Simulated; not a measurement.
# CH5AlO2: single points with varied inputs, part 2 of 2

Gaussian basis; the settings change from run to run. Earlier steps stand in the parts before.

### 6 rPW86-PBE/aug-cc-pVTZ

This run has a point charge of 2.00 e beside it, D4 dispersion.

Contents of in.yaml:

```yaml
crystal:
  periodic: [false, false, false]
  atoms:
    - {symbol: O, position_ang: [-0.624475, 0.530097, -0.955541]}
    - {symbol: C, position_ang: [0.882969, 0.417340, -0.777979]}
    - {symbol: Al, position_ang: [-0.068250, -0.535277, 0.608058]}
    - {symbol: O, position_ang: [-0.358969, 0.245367, 2.092746]}
    - {symbol: H, position_ang: [-0.909754, 0.134941, -1.783481]}
    - {symbol: H, position_ang: [1.266098, 1.431632, -0.699484]}
    - {symbol: H, position_ang: [1.314198, -0.094318, -1.636751]}
    - {symbol: H, position_ang: [-0.491267, -2.044300, 0.370089]}
    - {symbol: H, position_ang: [-0.922148, -0.131880, 2.765243]}
basis:
  gaussian: {orbitals: aug-cc-pVTZ, point_charges: [{charge: 2.00, position_ang: [4.143, 0.789, 0.761]}]}
hamiltonian: {xc: {name: rPW86-PBE}, dispersion: d4}
```

Launch:

```sh
$ dft run in.yaml --threads 2 --pin off --events-out ev --progress --plain --max-ram 4352MiB
```

What it wrote, cut to the lines that bear on the results:

```text
Functional definition: rPW86-PBE
  name "rPW86-PBE"
  cite "Murray, Lee & Langreth, J. Chem. Theory Comput. 5, 2754 (2009) doi:10.1021/ct900365q"
  cite "Perdew, Burke & Ernzerhof, Phys. Rev. Lett. 77, 3865 (1996) doi:10.1103/PhysRevLett.77.3865"
  parent pbe
[...]
1307 factors; their error is unknown
[...]
a density is far from that of the atoms, so the factors are made again for it
1894 factors; integrals over basis functions are off by at most 1.2e-3 eV
mean field -11833.72892752 eV, -434.8815168967 hartree, gradient 1.5e-5 eV, S^2 0.000000; 0 other end points of the search recorded, 0 dependent functions left out
reference -11833.72915650 eV, -434.8815253116 hartree; 20, 20 occupied and 283, 283 virtual orbitals, 1894 factors
Total energy: -11833.88649116 eV, -434.8873072539 hartree
```

Run time: 72 s. Hardware: 2 threads of Arm Neoverse V2, shared host; peak memory 1.2 GiB.

### 7 CCSD(T)/cc-pVTZ

Set apart from the defaults: density fitting with cc-pVTZ-jkfit, 2 DIIS vectors.

in.yaml, as its differences from that of step 6:

```diff
@@ -13,3 +13,4 @@
 basis:
-  gaussian: {orbitals: aug-cc-pVTZ, point_charges: [{charge: 2.00, position_ang: [4.143, 0.789, 0.761]}]}
-hamiltonian: {xc: {name: rPW86-PBE}, dispersion: d4}
+  gaussian: {orbitals: cc-pVTZ, fitting: {mean_field: cc-pVTZ-jkfit}}
+hamiltonian: {xc: {name: HF}}
+correlation: {method: ccsd_t, diis_vectors: 2}
```

Launched as before.

What it wrote, cut to the lines that bear on the results:

```text
Functional definition: HF
  name "HF"
  cite "Fock, Z. Phys. 61, 126 (1930) doi:10.1007/BF01340294"
  parent pbe
[...]
508 factors; integrals over basis functions are off by at most 7.5e-1 eV
[...]
mean field -11770.15005307 eV, -432.5450363562 hartree, gradient 1.2e-6 eV, S^2 0.000000; 0 other end points of the search recorded, 0 dependent functions left out
8 core orbitals not correlated: weight in the atoms' cores, before any rotation towards them, 1.000 or more for the frozen orbitals, at most 0.000 for the correlated occupied ones
reference -11770.15005307 eV, -432.5450363562 hartree; 12, 12 occupied and 174, 174 virtual orbitals, 508 factors
second order -20.21754617 eV of doubles, -0.00000000 eV of singles
cycle   1  -20.32110990 eV  change   -1.0e-1 eV  update   9.3e-2
[...]
cycle  11  -20.89798831 eV  change    1.3e-5 eV  update   9.6e-6
perturbative correction -0.75260568 eV, -0.0276577484 hartree
Total energy: -11791.80064706 eV, -433.3406810100 hartree
```

Wall time 55 s (2 threads of Arm Neoverse V2, shared host); peak memory 1.7 GiB.

T1 0.012.

### 8 PBE-QIDH/cc-pVTZ-DK

Set apart from the defaults: multiplicity 3.

in.yaml, as its differences from that of step 7:

```diff
@@ -13,4 +13,4 @@
 basis:
-  gaussian: {orbitals: cc-pVTZ, fitting: {mean_field: cc-pVTZ-jkfit}}
-hamiltonian: {xc: {name: HF}}
-correlation: {method: ccsd_t, diis_vectors: 2}
+  gaussian: {orbitals: cc-pVTZ-DK}
+magnetization: {spin_polarized: true, initial_magnetization: 2}
+hamiltonian: {xc: {name: PBE-QIDH}}
```

The command is unchanged.

What it wrote, cut to the lines that bear on the results:

```text
Functional definition: PBE-QIDH
  name "PBE-QIDH"
  cite "Brémond, Sancho-García, Pérez-Jiménez & Adamo, J. Chem. Phys. 141, 031101 (2014) doi:10.1063/1.4890314"
  cite "Perdew, Burke & Ernzerhof, Phys. Rev. Lett. 77, 3865 (1996) doi:10.1103/PhysRevLett.77.3865"
[...]
1138 factors; integrals over basis functions are off by at most 1.3e-3 eV
[...]
mean field -11802.49202173 eV, -433.7335817822 hartree, gradient 7.7e-6 eV, S^2 2.011791; 4 other end points of the search recorded, 0 dependent functions left out
8 core orbitals not correlated: weight in the atoms' cores, before any rotation towards them, 1.000 or more for the frozen orbitals, at most 0.000 for the correlated occupied ones
reference -11802.49203780 eV, -433.7335823727 hartree; 13, 11 occupied and 173, 175 virtual orbitals, 1138 factors
second order -22.77137499 eV of doubles, -0.00000000 eV of singles
Total energy: -11810.08249613 eV, -434.0125265714 hartree
Relativity: scalar
```

It took 15 s on 2 threads of Arm Neoverse V2, shared host; peak memory 0.47 GiB.

⟨S²⟩ 2.012.

### 9 wB97X/ANO-RCC-VTZP

This run has charge -1, multiplicity 2, finite nuclei.

in.yaml, as its differences from that of step 8:

```diff
@@ -13,4 +13,6 @@
 basis:
-  gaussian: {orbitals: cc-pVTZ-DK}
-magnetization: {spin_polarized: true, initial_magnetization: 2}
-hamiltonian: {xc: {name: PBE-QIDH}}
+  gaussian: {orbitals: ANO-RCC-VTZP, nuclear_model: gaussian}
+total_charge: -1
+magnetization: {spin_polarized: true, initial_magnetization: 1}
+hamiltonian: {xc: {name: wB97X}}
+output: {forces: true}
```

Launched as before.

What it wrote, cut to the lines that bear on the results:

```text
Functional definition: wB97X
  name "wB97X"
  cite "Chai & Head-Gordon, J. Chem. Phys. 128, 084106 (2008) doi:10.1063/1.2834918"
  cite "Becke, J. Chem. Phys. 107, 8554 (1997) doi:10.1063/1.475007"
[...]
  # The coefficients of nought are those of the uniform gas.
[...]
      + exact_x_lr(omega)
[...]
      + integral(e_c_pw_opposite_spin*poly(b97_u_opposite, 1, cos1, cos2, cos3, cos4))
1318 factors; their error is unknown
356 factors; integrals over basis functions are off by at most 1.4e-5 eV
[...]
mean field -11826.40373456 eV, -434.6123210207 hartree, gradient 1.5e-5 eV, S^2 0.750419; 6 other end points of the search recorded, 0 dependent functions left out
[...]
reference -11826.40371136 eV, -434.6123201680 hartree; 21, 20 occupied and 173, 174 virtual orbitals, 1318 factors
Total energy: -11826.40371136 eV, -434.6123201680 hartree
Relativity: scalar
Atom 0 at    -0.624475     0.530097    -0.955541 Å, force     0.766736     0.161267     1.321292 eV/Å
Atom 1 at     0.882969     0.417340    -0.777979 Å, force    -0.103022     0.039860     0.162961 eV/Å
Atom 2 at    -0.068250    -0.535277     0.608058 Å, force    -0.262599     0.079827    -1.395743 eV/Å
Atom 3 at    -0.358969     0.245367     2.092746 Å, force    -0.130846     0.099921     0.847135 eV/Å
Atom 4 at    -0.909754     0.134941    -1.783481 Å, force    -0.448974    -0.372604    -1.107454 eV/Å
Atom 5 at     1.266098     1.431632    -0.699484 Å, force     0.035244    -0.052805    -0.020795 eV/Å
Atom 6 at     1.314198    -0.094318    -1.636751 Å, force    -0.064273     0.035689    -0.006830 eV/Å
Atom 7 at    -0.491267    -2.044300     0.370089 Å, force     0.137017    -0.059481     0.332565 eV/Å
Atom 8 at    -0.922148    -0.131880     2.765243 Å, force     0.070717     0.068326    -0.133132 eV/Å
Dipole moment:     0.979581    -0.066156     2.104495 e Å
```

Wall time 45 s (2 threads of Arm Neoverse V2, shared host); peak memory 0.87 GiB.

Largest force 1.536 eV/Å, ⟨S²⟩ 0.750.

### 10 r2SCAN50/def2-mTZVPP

Options: relativity set to scalar.

in.yaml, as its differences from that of step 9:

```diff
@@ -13,6 +13,4 @@
 basis:
-  gaussian: {orbitals: ANO-RCC-VTZP, nuclear_model: gaussian}
-total_charge: -1
-magnetization: {spin_polarized: true, initial_magnetization: 1}
-hamiltonian: {xc: {name: wB97X}}
+  gaussian: {orbitals: def2-mTZVPP}
+hamiltonian: {xc: {name: r2SCAN50}, pseudopotentials: {relativity: scalar}}
 output: {forces: true}
```

Launched as before.

What it wrote, cut to the lines that bear on the results:

```text
Functional definition: r2SCAN50
  name "r2SCAN50"
  cite "Bursch, Neugebauer, Ehlert & Grimme, J. Chem. Phys. 156, 134105 (2022) doi:10.1063/5.0086040"
  cite "Furness, Kaplan, Ning, Perdew & Sun, J. Phys. Chem. Lett. 11, 8208 (2020) doi:10.1021/acs.jpclett.0c02405"
  cite "Furness, Kaplan, Ning, Perdew & Sun, J. Phys. Chem. Lett. 11, 9248 (2020) doi:10.1021/acs.jpclett.0c03077"
  parent r2scan
[...]
1045 factors; integrals over basis functions are off by at most 1.5e-3 eV
[...]
mean field -11821.37545149 eV, -434.4275350260 hartree, gradient 6.4e-5 eV, S^2 0.000000; 0 other end points of the search recorded, 0 dependent functions left out
[...]
reference -11821.37545866 eV, -434.4275352896 hartree; 20, 20 occupied and 94, 94 virtual orbitals, 1045 factors
Total energy: -11821.37545866 eV, -434.4275352896 hartree
Relativity: scalar
Atom 0 at    -0.624475     0.530097    -0.955541 Å, force     0.184349    -0.336608    -0.384895 eV/Å
Atom 1 at     0.882969     0.417340    -0.777979 Å, force    -0.059412     0.088053    -0.076816 eV/Å
Atom 2 at    -0.068250    -0.535277     0.608058 Å, force    -0.090677     0.070738    -0.029032 eV/Å
Atom 3 at    -0.358969     0.245367     2.092746 Å, force    -0.285900    -0.344293     0.150629 eV/Å
Atom 4 at    -0.909754     0.134941    -1.783481 Å, force     0.151816     0.242765     0.499859 eV/Å
Atom 5 at     1.266098     1.431632    -0.699484 Å, force    -0.135384    -0.274354    -0.023359 eV/Å
Atom 6 at     1.314198    -0.094318    -1.636751 Å, force    -0.161019     0.139550     0.210503 eV/Å
Atom 7 at    -0.491267    -2.044300     0.370089 Å, force     0.062579     0.188555     0.040023 eV/Å
Atom 8 at    -0.922148    -0.131880     2.765243 Å, force     0.333648     0.225595    -0.386912 eV/Å
Dipole moment:    -0.072994    -0.143916    -0.448731 e Å
```

Wall time 3.6 s (2 threads of Arm Neoverse V2, shared host).

Largest force 0.576 eV/Å, dipole 2.29 D.

### 11 All runs side by side

```
                level  charge  multiplicity               geometry  functions  energy (eV)   time
B2GP-PLYP/aug-cc-pVDZ       0             1                 shaken        141   -11800.394  4.6 s
   PBEsol/aug-cc-pVDZ       0             1                 shaken        141   -11769.358  2.5 s
         wPBEh/STO-3G       1             2                 shaken         29   -11644.106  1.9 s
 LC-wPBE/ANO-RCC-VTZP       0             1                 shaken        194   -11823.383   11 s
rPW86-PBE/aug-cc-pVTZ       0             1  relaxed, point charge        303   -11833.886   72 s
      CCSD(T)/cc-pVTZ       0             1                relaxed        194   -11791.801   55 s
  PBE-QIDH/cc-pVTZ-DK       0             3                relaxed        194   -11810.082   15 s
   wB97X/ANO-RCC-VTZP      -1             2                relaxed        194   -11826.404   45 s
 r2SCAN50/def2-mTZVPP       0             1                relaxed        114   -11821.375  3.6 s
```

### 12 Results

What follows sums up all 2 parts.

| quantity | value |
| --- | --- |
| runs | 9 |
| quickest | wPBEh/STO-3G, 1.9 s |
| slowest | rPW86-PBE/aug-cc-pVTZ, 72 s |
| spread of total energies, same state and geometry | 29.6 eV |

**Reading.** Run time spans a factor of 38, from wPBEh/STO-3G to rPW86-PBE/aug-cc-pVTZ. The jobs differ in tasks and options as well as level. Total energies at one charge and spin differ by 30 eV between levels, so only differences within one level mean anything. Some of these runs are scalar-relativistic and others not, which shifts the totals of all-electron atoms past neon by eV; core potentials, where a basis has them, take the core out of the total altogether. At the PBE0-D4/def2-TZVP geometry and in the same state, runs without warnings or point charges leave forces up to 0.58 eV/Å (r2SCAN50/def2-mTZVPP), against 3.5 eV/Å where the atoms were moved.
